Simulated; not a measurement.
# The series with 49 electrons, In to Es⁵⁰⁺

What does a rising nuclear charge do to the levels of a fixed set of electrons? The series is run ion by ion, each ion in its NIST ground configuration.

Method: Dirac Kohn-Sham, PBE, spin-unpolarised, spherical densities, finite nucleus; open shells fill j = l - 1/2 first. Code: a radial shooting solver on a logarithmic mesh, Libxc functionals.

### Step 1. The atom as given

- electrons: 49
- ions: In, Xe⁵⁺, Pr¹⁰⁺, Gd¹⁵⁺, Tm²⁰⁺, W²⁵⁺, Au³⁰⁺, Po³⁵⁺, Ac⁴⁰⁺, Pu⁴⁵⁺, Es⁵⁰⁺
- configuration: NIST ground configuration of each

In the logs a row gives level, spin channel, occupation and eigenvalue; Etot, Ekin, Encl (electron-nucleus), Eh (Hartree) and Exc are energies, all in hartree; err is the last residual, it the number of iterations.

### Step 2. In, [Kr] 4d10 5s2 5p1

Input:

```text
Z 49
configuration [Kr] 4d10 5s2 5p1
relativity Dirac
functional pbe,pbe
spin unpolarised
j_filling energy
nucleus finite rms 4.6156 fm
c 137.035999084
```

Log:

```text
1s1/2   1   2.0000       -1019.24184018
2s1/2   1   2.0000        -152.56334723
2p1/2   1   2.0000        -142.27524049
2p3/2   1   4.0000        -134.52578058
3s1/2   1   2.0000         -28.94690475
3p1/2   1   2.0000         -24.79472614
3p3/2   1   4.0000         -23.39495533
3d3/2   1   4.0000         -16.05153842
3d5/2   1   6.0000         -15.76476266
4s1/2   1   2.0000          -4.38795452
4p1/2   1   2.0000          -3.03225869
4p3/2   1   4.0000          -2.78795311
4d3/2   1   4.0000          -0.69707359
4d5/2   1   6.0000          -0.66550302
5s1/2   1   2.0000          -0.29746685
5p1/2   1   1.0000          -0.09705168
5p3/2   1   0.0000          -0.08621478
Etot -5883.07947559253
Ekin 6181.447872854262
Encl -14276.836824259593
Eh 2372.232110442577
Exc -159.9226346297752
err 3.1843127124446872e-09
it 14
```

The top filled level is 5p1/2, -2.641 eV.

Radial moments (bohr):

```tsv
level	occupation	energy (eV)	<r>	outermost maximum (interpolated)	90 % within	nodes
4s1/2	2	-119.40	0.8481	0.770	1.23	3
4p1/2	2	-82.512	0.9013	0.800	1.33	2
4p3/2	4	-75.864	0.9317	0.824	1.37	2
4d3/2	4	-18.968	1.173	0.926	1.85	1
4d5/2	6	-18.109	1.190	0.936	1.88	1
5s1/2	2	-8.094	2.616	2.16	3.93	4
5p1/2	1	-2.641	3.636	2.78	5.72	3
5p3/2	0	-2.346	3.828	2.91	6.04	3
```

The radial density on a logarithmic grid:

```tsv
r (bohr)	4πr²ρ (e/bohr)
0.00139	2.597
0.00217	5.552
0.00340	11.36
0.00536	21.97
0.00839	37.74
0.0131	55.13
0.0207	63.80
0.0324	57.71
0.0512	58.16
0.0801	77.93
0.125	69.08
0.198	56.39
0.310	62.35
0.489	24.22
0.765	21.76
1.20	13.26
1.89	3.549
2.96	1.162
4.63	0.2652
7.30	0.02641
```

### Step 3. Xe⁵⁺, [Kr] 4d10 5s2 5p1

Input:

```text
Z 54
configuration [Kr] 4d10 5s2 5p1
relativity Dirac
functional pbe,pbe
spin unpolarised
j_filling energy
nucleus finite rms 4.7859 fm
c 137.035999084
```

Log:

```text
1s1/2   1   2.0000       -1264.42955814
2s1/2   1   2.0000        -198.63653280
2p1/2   1   2.0000        -186.76624287
2p3/2   1   4.0000        -174.83520749
3s1/2   1   2.0000         -42.42781849
3p1/2   1   2.0000         -37.49247807
3p3/2   1   4.0000         -35.22572508
3d3/2   1   4.0000         -26.54052290
3d5/2   1   6.0000         -26.06140829
4s1/2   1   2.0000          -9.48070861
4p1/2   1   2.0000          -7.73083693
4p3/2   1   4.0000          -7.27679159
4d3/2   1   4.0000          -4.43884779
4d5/2   1   6.0000          -4.36456386
5s1/2   1   2.0000          -2.70395308
5p1/2   1   1.0000          -2.22108001
5p3/2   1   0.0000          -2.14573308
Etot -7444.103445593204
Ekin 7908.5584497394175
Encl -17990.68842559636
Eh 2823.317623802707
Exc -185.29109353896888
err 4.589254173484807e-09
it 14
```

Highest occupied level: 5p1/2 at -60.439 eV.

### Step 4. Pr¹⁰⁺, [Kr] 4d10 5s2 5p1

Input:

```text
Z 59
configuration [Kr] 4d10 5s2 5p1
relativity Dirac
functional pbe,pbe
spin unpolarised
j_filling energy
nucleus finite rms 4.8919 fm
c 137.035999084
```

Log:

```text
1s1/2   1   2.0000       -1541.43180219
2s1/2   1   2.0000        -253.13573065
2p1/2   1   2.0000        -239.58562467
2p3/2   1   4.0000        -221.86652965
3s1/2   1   2.0000         -59.58870534
3p1/2   1   2.0000         -53.82528505
3p3/2   1   4.0000         -50.31335880
3d3/2   1   4.0000         -40.25238283
3d5/2   1   6.0000         -39.49608957
4s1/2   1   2.0000         -16.68006330
4p1/2   1   2.0000         -14.50266802
4p3/2   1   4.0000         -13.71715689
4d3/2   1   4.0000         -10.11582784
4d5/2   1   6.0000          -9.97227888
5s1/2   1   2.0000          -6.43309775
5p1/2   1   1.0000          -5.68848397
5p3/2   1   0.0000          -5.50109671
Etot -9216.434580057918
Ekin 9915.06101286517
Encl -22183.71674815662
Eh 3262.9759309393803
Exc -210.75477570584624
err 7.450115037005195e-09
it 14
```

5p1/2 is the highest filled level (-154.79 eV).

### Step 5. Gd¹⁵⁺, [Kr] 4d10 4f3

Input:

```text
Z 64
configuration [Kr] 4d10 4f3
relativity Dirac
functional pbe,pbe
spin unpolarised
j_filling energy
nucleus finite rms 5.1569 fm
c 137.035999084
```

Log:

```text
1s1/2   1   2.0000       -1850.62281690
2s1/2   1   2.0000        -315.03362590
2p1/2   1   2.0000        -299.74321795
2p3/2   1   4.0000        -274.16915260
3s1/2   1   2.0000         -78.81174079
3p1/2   1   2.0000         -72.18302465
3p3/2   1   4.0000         -66.92969254
3d3/2   1   4.0000         -55.47662032
3d5/2   1   6.0000         -54.33251512
4s1/2   1   2.0000         -24.62568488
4p1/2   1   2.0000         -22.01376657
4p3/2   1   4.0000         -20.78202679
4d3/2   1   4.0000         -16.44270113
4d5/2   1   6.0000         -16.20849511
4f5/2   1   3.0000         -10.94947129
4f7/2   1   0.0000         -10.90676454
Etot -11208.4859791594
Ekin 12225.992313777508
Encl -26959.975742303293
Eh 3764.307849444445
Exc -238.81040007806106
err 5.335452014881724e-09
it 14
```

4f5/2 is the highest filled level (-297.95 eV).

### Step 6. Tm²⁰⁺, [Kr] 4d10 4f3

Input:

```text
Z 69
configuration [Kr] 4d10 4f3
relativity Dirac
functional pbe,pbe
spin unpolarised
j_filling energy
nucleus finite rms 5.2256 fm
c 137.035999084
```

Log:

```text
1s1/2   1   2.0000       -2195.74090287
2s1/2   1   2.0000        -387.01671747
2p1/2   1   2.0000        -369.83937509
2p3/2   1   4.0000        -333.83436871
3s1/2   1   2.0000        -102.77487650
3p1/2   1   2.0000         -95.22126472
3p3/2   1   4.0000         -87.60002125
3d3/2   1   4.0000         -74.70233022
3d5/2   1   6.0000         -73.03987238
4s1/2   1   2.0000         -35.39233774
4p1/2   1   2.0000         -32.29946802
4p3/2   1   4.0000         -30.38947670
4d3/2   1   4.0000         -25.25482149
4d5/2   1   6.0000         -24.87806115
4f5/2   1   3.0000         -18.54087531
4f7/2   1   0.0000         -18.45899097
Etot -13430.060287372095
Ekin 14883.994650416982
Encl -32272.91412178713
Eh 4224.796719398002
Exc -265.93753539994856
err 3.8369686720792975e-09
it 14
```

Highest occupied level: 4f5/2 at -504.52 eV.

### Step 7. W²⁵⁺, [Kr] 4d10 4f3

Input:

```text
Z 74
configuration [Kr] 4d10 4f3
relativity Dirac
functional pbe,pbe
spin unpolarised
j_filling energy
nucleus finite rms 5.3658 fm
c 137.035999084
```

Log:

```text
1s1/2   1   2.0000       -2578.42188964
2s1/2   1   2.0000        -468.92901208
2p1/2   1   2.0000        -449.73965708
2p3/2   1   4.0000        -400.05730981
3s1/2   1   2.0000        -130.62263572
3p1/2   1   2.0000        -122.08960311
3p3/2   1   4.0000        -111.29571156
3d3/2   1   4.0000         -96.91875782
3d5/2   1   6.0000         -94.57597695
4s1/2   1   2.0000         -48.15249113
4p1/2   1   2.0000         -44.55168025
4p3/2   1   4.0000         -41.69633580
4d3/2   1   4.0000         -35.75379996
4d5/2   1   6.0000         -35.17965673
4f5/2   1   3.0000         -27.79842346
4f7/2   1   0.0000         -27.65889401
Etot -15889.281313881711
Ekin 17928.955188802865
Encl -38214.0601179878
Eh 4689.572220883672
Exc -293.7486055804487
err 1.2021141822030474e-08
it 13
```

4f5/2 is the highest filled level (-756.43 eV).

### Step 8. Au³⁰⁺, [Kr] 4d10 4f3

Input:

```text
Z 79
configuration [Kr] 4d10 4f3
relativity Dirac
functional pbe,pbe
spin unpolarised
j_filling energy
nucleus finite rms 5.4371 fm
c 137.035999084
```

Log:

```text
1s1/2   1   2.0000       -3001.54650048
2s1/2   1   2.0000        -561.62460068
2p1/2   1   2.0000        -540.28318242
2p3/2   1   4.0000        -472.86191922
3s1/2   1   2.0000        -162.57481830
3p1/2   1   2.0000        -153.00243913
3p3/2   1   4.0000        -138.01636537
3d3/2   1   4.0000        -122.12491288
3d5/2   1   6.0000        -118.90761427
4s1/2   1   2.0000         -62.97189734
4p1/2   1   2.0000         -58.83501773
4p3/2   1   4.0000         -54.69234527
4d3/2   1   4.0000         -47.92957775
4d5/2   1   6.0000         -47.09087417
4f5/2   1   3.0000         -38.68502467
4f7/2   1   0.0000         -38.46469096
Etot -18598.46292147921
Ekin 21418.286157563634
Encl -44855.47879796659
Eh 5161.158876686458
Exc -322.4291577627125
err 2.5802697145031427e-09
it 14
```

4f5/2 is the highest filled level (-1052.7 eV).

### Step 9. Po³⁵⁺, [Kr] 4d10 4f3

Input:

```text
Z 84
configuration [Kr] 4d10 4f3
relativity Dirac
functional pbe,pbe
spin unpolarised
j_filling energy
nucleus finite rms 5.5628 fm
c 137.035999084
```

Log:

```text
1s1/2   1   2.0000       -3468.52623471
2s1/2   1   2.0000        -666.15817257
2p1/2   1   2.0000        -642.52739190
2p3/2   1   4.0000        -552.28901855
3s1/2   1   2.0000        -198.92080065
3p1/2   1   2.0000        -188.24708382
3p3/2   1   4.0000        -167.78096499
3d3/2   1   4.0000        -150.33824116
3d5/2   1   6.0000        -146.01653940
4s1/2   1   2.0000         -79.95081053
4p1/2   1   2.0000         -75.24857324
4p3/2   1   4.0000         -69.38289860
4d3/2   1   4.0000         -61.78659726
4d5/2   1   6.0000         -60.60224685
4f5/2   1   3.0000         -51.18296937
4f7/2   1   0.0000         -50.85348535
Etot -21572.372099334734
Ekin 25424.868621243302
Encl -52286.71325588398
Eh 5641.649096186007
Exc -352.17656088006345
err 2.002448735388927e-09
it 14
```

Highest occupied level: 4f5/2 at -1392.8 eV.

### Step 10. Ac⁴⁰⁺, [Kr] 4d10 4f3

Input:

```text
Z 89
configuration [Kr] 4d10 4f3
relativity Dirac
functional pbe,pbe
spin unpolarised
j_filling energy
nucleus finite rms 5.6697 fm
c 137.035999084
```

Log:

```text
1s1/2   1   2.0000       -3983.62777181
2s1/2   1   2.0000        -783.85988903
2p1/2   1   2.0000        -757.80742074
2p3/2   1   4.0000        -638.38799326
3s1/2   1   2.0000        -240.03193697
3p1/2   1   2.0000        -228.19286463
3p3/2   1   4.0000        -200.61934862
3d3/2   1   4.0000        -181.58647206
3d5/2   1   6.0000        -175.89115617
4s1/2   1   2.0000         -99.22247916
4p1/2   1   2.0000         -93.92401390
4p3/2   1   4.0000         -85.78137524
4d3/2   1   4.0000         -77.33691529
4d5/2   1   6.0000         -75.71030613
4f5/2   1   3.0000         -65.28371310
4f7/2   1   0.0000         -64.81104700
Etot -24829.320233151037
Ekin 30045.822365790365
Encl -60625.04239569076
Eh 6133.129403229373
Exc -383.2296064800156
err 1.59167649665429e-08
it 13
```

4f5/2 is the highest filled level (-1776.5 eV).

### Step 11. Pu⁴⁵⁺, [Kr] 4d10 4f3

Input:

```text
Z 94
configuration [Kr] 4d10 4f3
relativity Dirac
functional pbe,pbe
spin unpolarised
j_filling energy
nucleus finite rms 5.8948 fm
c 137.035999084
```

Log:

```text
1s1/2   1   2.0000       -4551.81223142
2s1/2   1   2.0000        -916.34976022
2p1/2   1   2.0000        -887.82463964
2p3/2   1   4.0000        -731.21518903
3s1/2   1   2.0000        -286.36421500
3p1/2   1   2.0000        -273.31128897
3p3/2   1   4.0000        -236.56926373
3d3/2   1   4.0000        -215.90482490
3d5/2   1   6.0000        -208.52351176
4s1/2   1   2.0000        -120.95262794
4p1/2   1   2.0000        -115.03052900
4p3/2   1   4.0000        -103.90642257
4d3/2   1   4.0000         -94.59772000
4d5/2   1   6.0000         -92.41500256
4f5/2   1   3.0000         -80.98388189
4f7/2   1   0.0000         -80.32781529
Etot -28391.160169476458
Ekin 35404.63712606291
Encl -70017.75871735389
Eh 6637.8368052008955
Exc -415.8753833863695
err 1.653231183172373e-08
it 13
```

4f5/2 is the highest filled level (-2203.7 eV).

### Step 12. Es⁵⁰⁺, [Kr] 4d10 4f3

Input:

```text
Z 99
configuration [Kr] 4d10 4f3
relativity Dirac
functional pbe,pbe
spin unpolarised
j_filling energy
nucleus finite rms 5.8505 fm
c 137.035999084
```

Log:

```text
1s1/2   1   2.0000       -5180.41714101
2s1/2   1   2.0000       -1065.88352136
2p1/2   1   2.0000       -1034.80376956
2p3/2   1   4.0000        -830.82295337
3s1/2   1   2.0000        -338.54173229
3p1/2   1   2.0000        -324.21491670
3p3/2   1   4.0000        -275.67196916
3d3/2   1   4.0000        -253.33191747
3d5/2   1   6.0000        -243.90523295
4s1/2   1   2.0000        -145.36488888
4p1/2   1   2.0000        -138.78682535
4p3/2   1   4.0000        -123.77985166
4d3/2   1   4.0000        -113.58943177
4d5/2   1   6.0000        -110.71776762
4f5/2   1   3.0000         -98.28281458
4f7/2   1   0.0000         -97.39646557
Etot -32288.241216228653
Ekin 41692.754899801934
Encl -80689.04203790208
Eh 7158.5822116291465
Exc -450.5362897576511
err 1.38471232358368e-08
it 13
```

4f5/2 is the highest filled level (-2674.4 eV).

### Step 13. What came out

```tsv
ion	E (hartree)	ε(4s1/2) (eV)	ε(4p1/2) (eV)	ε(4p3/2) (eV)	ε(4d3/2) (eV)	ε(4d5/2) (eV)	<r>(4d5/2) (bohr)
In	-5883.07948	-119.40	-82.512	-75.864	-18.968	-18.109	1.190
Xe⁵⁺	-7444.10345	-257.98	-210.37	-198.01	-120.79	-118.77	0.8708
Pr¹⁰⁺	-9216.4346	-453.89	-394.64	-373.26	-275.27	-271.36	0.7027
Gd¹⁵⁺	-11208.4860	-670.10	-599.03	-565.51	-447.43	-441.06	0.6075
Tm²⁰⁺	-13430.0603	-963.07	-878.91	-826.94	-687.22	-676.97	0.5262
W²⁵⁺	-15889.2813	-1310.3	-1212.3	-1134.6	-972.91	-957.29	0.4647
Au³⁰⁺	-18598.4629	-1713.6	-1601.0	-1488.3	-1304.2	-1281.4	0.4163
Po³⁵⁺	-21572.3721	-2175.6	-2047.6	-1888.0	-1681.3	-1649.1	0.3772
Ac⁴⁰⁺	-24829.3202	-2700.0	-2555.8	-2334.2	-2104.4	-2060.2	0.3449
Pu⁴⁵⁺	-28391.1602	-3291.3	-3130.1	-2827.4	-2574.1	-2514.7	0.3177
Es⁵⁰⁺	-32288.2412	-3955.6	-3776.6	-3368.2	-3090.9	-3012.8	0.2944
```

What this shows: From In to Es⁵⁰⁺ the 4d5/2 level deepens by a factor 166 and shrinks by a factor 4.04. The order of these tabulated levels, which need not hold every outer shell, does not change along the series.

Cost: 11 timed runs behind this needed 0.12 to 0.14 s of wall time each (median 0.12 s), on one thread (processor not recorded).
